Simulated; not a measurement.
# FeO3(NH) (FeHNO₃): one molecule under many settings

Aim: run FeO3(NH) (FeHNO₃) under a spread of inputs, and see what each costs and gives.

Method: the settings change from run to run; program: unnamed code, Gaussian basis.

1 further run of the same task is left out (it didn't finish). Runs told in other sessions of the task aren't counted.

### 1 The geometry

An earlier PBE-D4/def2-SVP relaxation fixed the geometry.

6 atoms, charge 0, spin multiplicity 1.

Atoms are counted from 1 here; the program's logs count them from 0.

Bond lengths: Fe1–O2 1.597 Å, Fe1–O3 1.580 Å, Fe1–O4 1.596 Å, Fe1–N5 1.670 Å, N5–H6 1.046 Å. Angles: O2–Fe1–O3 111.7°, O2–Fe1–O4 108.1°, O2–Fe1–N5 109.0°, O3–Fe1–O4 111.7°, O3–Fe1–N5 107.2°, O4–Fe1–N5 109.0°, Fe1–N5–H6 112.5°.

### 2 PBEsol/pcseg-2

This run has charge +1, multiplicity 2, D3(BJ) dispersion.

in.yaml

```yaml
crystal:
  periodic: [false, false, false]
  atoms:
    - {symbol: Fe, position_ang: [0.266042, 0.298437, 0.085122]}
    - {symbol: O, position_ang: [0.085162, 0.212817, 1.669030]}
    - {symbol: O, position_ang: [1.778961, 0.506603, -0.320477]}
    - {symbol: O, position_ang: [-0.659041, 1.481966, -0.455492]}
    - {symbol: N, position_ang: [-0.235804, -1.139979, -0.598396]}
    - {symbol: H, position_ang: [-1.235320, -1.359833, -0.379788]}
basis:
  gaussian: {orbitals: pcseg-2}
total_charge: 1
magnetization: {spin_polarized: true, initial_magnetization: 1}
hamiltonian: {xc: {name: PBEsol}, dispersion: d3bj}
scf: {omitted_lower_state_checks: [starts]}
output: {forces: true}
```

Started as:

```
$ dft run in.yaml --threads 4 --pin off --events-out ev --progress --plain --max-ram 3916MiB
```

Log:

```text
Functional definition: PBEsol
  name "PBEsol"
  cite "Perdew et al., Phys. Rev. Lett. 100, 136406 (2008) doi:10.1103/PhysRevLett.100.136406"
  cite "Perdew, Burke & Ernzerhof, Phys. Rev. Lett. 77, 3865 (1996) doi:10.1103/PhysRevLett.77.3865"
  parent pbesol
  exchange = pbesol_x
  correlation = pbesol_c
these checks for a lower state are left out or cut short: starts
1084 factors; their error is unknown
mean field evaluation 1: about -41947.0254 eV, gradient 4.7e1 eV
mean field evaluation 2: about -41835.9301 eV, gradient 1.8e2 eV
mean field evaluation 4: about -41900.6686 eV, gradient 1.2e2 eV
mean field evaluation 8: about -41954.6981 eV, gradient 2.9e-1 eV
mean field evaluation 16: about -41954.6984 eV, gradient 1.7e-4 eV
mean field -41954.69835223 eV, -1541.8067265284 hartree, gradient 3.3e-5 eV, S^2 0.869112; 0 other end points of the search recorded, 0 dependent functions left out
the calculation of the forces begins
reference -41954.69838068 eV, -1541.8067275740 hartree; 29, 28 occupied and 161, 162 virtual orbitals, 1084 factors
Total energy: -41954.74435987 eV, -1541.8084172783 hartree
Atom 0 at     0.266042     0.298437     0.085122 Å, force     1.003932     2.086163     0.894198 eV/Å
Atom 1 at     0.085162     0.212817     1.669030 Å, force     0.072594    -0.271867    -0.621233 eV/Å
Atom 2 at     1.778961     0.506603    -0.320477 Å, force    -0.726791    -0.154994     0.162000 eV/Å
Atom 3 at    -0.659041     1.481966    -0.455492 Å, force     0.278040    -0.621871    -0.035247 eV/Å
Atom 4 at    -0.235804    -1.139979    -0.598396 Å, force    -0.296412    -0.800500    -0.374257 eV/Å
Atom 5 at    -1.235320    -1.359833    -0.379788 Å, force    -0.331363    -0.236932    -0.025461 eV/Å
Dipole moment:    -0.434852    -0.416898    -0.096770 e Å
Checks for a lower state left out: starts
```

Run time: 4.7 s. Hardware: 4 threads of Arm Neoverse V1, shared host.

Largest force 2.482 eV/Å, ⟨S²⟩ 0.869. The spin excess of 0.12 shows a contaminated determinant.

### 3 r2SCAN/def2-SVPD

Options: relativity set to scalar.

in.yaml, as its differences from that of step 2:

```diff
@@ -10,6 +10,4 @@
 basis:
-  gaussian: {orbitals: pcseg-2}
-total_charge: 1
-magnetization: {spin_polarized: true, initial_magnetization: 1}
-hamiltonian: {xc: {name: PBEsol}, dispersion: d3bj}
+  gaussian: {orbitals: def2-SVPD}
+hamiltonian: {xc: {name: r2SCAN}, pseudopotentials: {relativity: scalar}}
 scf: {omitted_lower_state_checks: [starts]}
```

Launched as before.

Log, shortened:

```text
Functional definition: r2SCAN
  name "r2SCAN"
  cite "Furness, Kaplan, Ning, Perdew & Sun, J. Phys. Chem. Lett. 11, 8208 (2020) doi:10.1021/acs.jpclett.0c02405"
  cite "Furness, Kaplan, Ning, Perdew & Sun, J. Phys. Chem. Lett. 11, 9248 (2020) doi:10.1021/acs.jpclett.0c03077"
  parent r2scan
[...]
1178 factors; their error is unknown
[...]
mean field -42221.58812707 eV, -1551.6147448496 hartree, gradient 2.9e-5 eV, S^2 0.000000; 0 other end points of the search recorded, 0 dependent functions left out
[...]
reference -42221.58814829 eV, -1551.6147456293 hartree; 29, 29 occupied and 102, 102 virtual orbitals, 1178 factors
Total energy: -42221.58814829 eV, -1551.6147456293 hartree
Relativity: scalar
Atom 0 at     0.266042     0.298437     0.085122 Å, force     0.107473     0.059227    -0.002269 eV/Å
Atom 1 at     0.085162     0.212817     1.669030 Å, force     0.047325     0.024635    -0.703731 eV/Å
Atom 2 at     1.778961     0.506603    -0.320477 Å, force    -0.767246    -0.142465     0.183699 eV/Å
Atom 3 at    -0.659041     1.481966    -0.455492 Å, force     0.379625    -0.541975     0.245002 eV/Å
Atom 4 at    -0.235804    -1.139979    -0.598396 Å, force    -0.099574     0.498104     0.332369 eV/Å
Atom 5 at    -1.235320    -1.359833    -0.379788 Å, force     0.332397     0.102475    -0.055071 eV/Å
Dipole moment:    -0.313924    -0.309018    -0.074710 e Å
Checks for a lower state left out: starts
```

Run time: 3.9 s. Hardware: 4 threads of Arm Neoverse V1, shared host.

Largest force 0.802 eV/Å, dipole 2.15 D.

### 4 PBE0/aug-cc-pVDZ

This run has atoms shaken by 0.15 Å, the search for lower states set to light.

in.yaml

```yaml
crystal:
  periodic: [false, false, false]
  atoms:
    - {symbol: Fe, position_ang: [0.344958, 0.444759, 0.101806]}
    - {symbol: O, position_ang: [0.078733, 0.356706, 1.713497]}
    - {symbol: O, position_ang: [1.988658, 0.402451, -0.411192]}
    - {symbol: O, position_ang: [-0.855119, 1.641563, -0.410226]}
    - {symbol: N, position_ang: [-0.252887, -1.072657, -0.798829]}
    - {symbol: H, position_ang: [-1.306411, -1.180575, -0.406901]}
basis:
  gaussian: {orbitals: aug-cc-pVDZ}
hamiltonian: {xc: {name: PBE0}}
scf: {lower_state_search: light}
output: {forces: true}
```

Same command.

Log, shortened:

```text
Functional definition: PBE0
  name "PBE0"
  cite "Adamo & Barone, J. Chem. Phys. 110, 6158 (1999) doi:10.1063/1.478522"
  cite "Perdew, Burke & Ernzerhof, Phys. Rev. Lett. 77, 3865 (1996) doi:10.1103/PhysRevLett.77.3865"
  parent pbe
[...]
1598 factors; integrals over basis functions are off by at most 1.1e-3 eV
[...]
mean field -42013.18083840 eV, -1543.9559182544 hartree, gradient 2.3e-5 eV, S^2 0.000000; 2 other end points of the search recorded, 0 dependent functions left out
[...]
reference -42013.18087871 eV, -1543.9559197359 hartree; 29, 29 occupied and 131, 131 virtual orbitals, 1598 factors
Total energy: -42013.18087871 eV, -1543.9559197359 hartree
Atom 0 at     0.344958     0.444759     0.101806 Å, force    -0.462157    -0.053856    -1.631583 eV/Å
Atom 1 at     0.078733     0.356706     1.713497 Å, force     0.815803    -0.166641    -3.301834 eV/Å
Atom 2 at     1.988658     0.402451    -0.411192 Å, force    -5.528690     0.638619     1.690472 eV/Å
Atom 3 at    -0.855119     1.641563    -0.410226 Å, force     4.027338    -3.236864     1.193080 eV/Å
Atom 4 at    -0.252887    -1.072657    -0.798829 Å, force    -1.235481     2.524393     2.988531 eV/Å
Atom 5 at    -1.306411    -1.180575    -0.406901 Å, force     2.383188     0.294350    -0.938665 eV/Å
Dipole moment:    -0.274084    -0.370979    -0.026686 e Å
```

Wall time 6.5 s (4 threads of Arm Neoverse V1, shared host).

Largest force 5.817 eV/Å, dipole 2.22 D.

### 5 revPBE/def2-SVP

Set apart from the defaults: charge -1, multiplicity 2, atoms shaken by 0.03 Å, a grid of angular degree 47, D4 dispersion.

in.yaml

```yaml
crystal:
  periodic: [false, false, false]
  atoms:
    - {symbol: Fe, position_ang: [0.301673, 0.287973, 0.102217]}
    - {symbol: O, position_ang: [0.055034, 0.203881, 1.687514]}
    - {symbol: O, position_ang: [1.739689, 0.520679, -0.297236]}
    - {symbol: O, position_ang: [-0.662735, 1.459105, -0.465148]}
    - {symbol: N, position_ang: [-0.254420, -1.162645, -0.575120]}
    - {symbol: H, position_ang: [-1.297250, -1.396178, -0.366130]}
basis:
  gaussian: {orbitals: def2-SVP, final_grid: {core_spheres: 20, valence_spheres: 16, degree: 47}}
total_charge: -1
magnetization: {spin_polarized: true, initial_magnetization: 1}
hamiltonian: {xc: {name: revPBE}, dispersion: d4}
scf: {omitted_lower_state_checks: [starts]}
output: {forces: true}
```

Launched as before.

Log, shortened:

```text
Functional definition: revPBE
  name "revPBE"
  cite "Zhang & Yang, Phys. Rev. Lett. 80, 890 (1998) doi:10.1103/PhysRevLett.80.890"
  cite "Perdew, Burke & Ernzerhof, Phys. Rev. Lett. 77, 3865 (1996) doi:10.1103/PhysRevLett.77.3865"
[...]
1039 factors; their error is unknown
[...]
mean field -42018.94562926 eV, -1544.1677704108 hartree, gradient 1.8e-5 eV, S^2 0.950168; 0 other end points of the search recorded, 0 dependent functions left out
[...]
reference -42018.94571579 eV, -1544.1677735911 hartree; 30, 29 occupied and 62, 63 virtual orbitals, 1039 factors
Total energy: -42019.45903388 eV, -1544.1866376829 hartree
Atom 0 at     0.301673     0.287973     0.102217 Å, force    -5.402597    -0.177969     0.992145 eV/Å
Atom 1 at     0.055034     0.203881     1.687514 Å, force     0.140145    -0.091354     1.221867 eV/Å
Atom 2 at     1.739689     0.520679    -0.297236 Å, force     5.329201     0.603642    -1.357445 eV/Å
Atom 3 at    -0.662735     1.459105    -0.465148 Å, force    -0.357491     0.582144    -0.295355 eV/Å
Atom 4 at    -0.254420    -1.162645    -0.575120 Å, force    -0.955262    -1.627842    -0.545709 eV/Å
Atom 5 at    -1.297250    -1.396178    -0.366130 Å, force     1.246003     0.711380    -0.015502 eV/Å
Dipole moment:    -0.129504    -0.141464    -0.020663 e Å
Checks for a lower state left out: starts
```

It took 3.2 s on 4 threads of Arm Neoverse V1, shared host.

Largest force 5.532 eV/Å, ⟨S²⟩ 0.950. The spin excess of 0.20 shows a contaminated determinant.

### 6 The runs in one table

```csv
level,charge,multiplicity,geometry,functions,energy (eV),time
PBEsol/pcseg-2,1,2,relaxed,190,-41954.744,4.7 s
r2SCAN/def2-SVPD,0,1,relaxed,131,-42221.588,3.9 s
PBE0/aug-cc-pVDZ,0,1,shaken,160,-42013.181,6.5 s
revPBE/def2-SVP,-1,2,shaken,92,-42019.459,3.2 s
```

### 7 Results

| quantity | value |
| --- | --- |
| runs | 4 |
| quickest | revPBE/def2-SVP, 3.2 s |
| slowest | PBE0/aug-cc-pVDZ, 6.5 s |

In words: The runs differ in state or geometry as well as level, so their energies can't be set against each other. Run time spans a factor of 2, from revPBE/def2-SVP to PBE0/aug-cc-pVDZ. The jobs differ in tasks and options as well as level. At the PBE-D4/def2-SVP geometry and in the same state, the sound runs without point charges leave forces up to 0.80 eV/Å (r2SCAN/def2-SVPD), against 5.8 eV/Å where the atoms were moved.
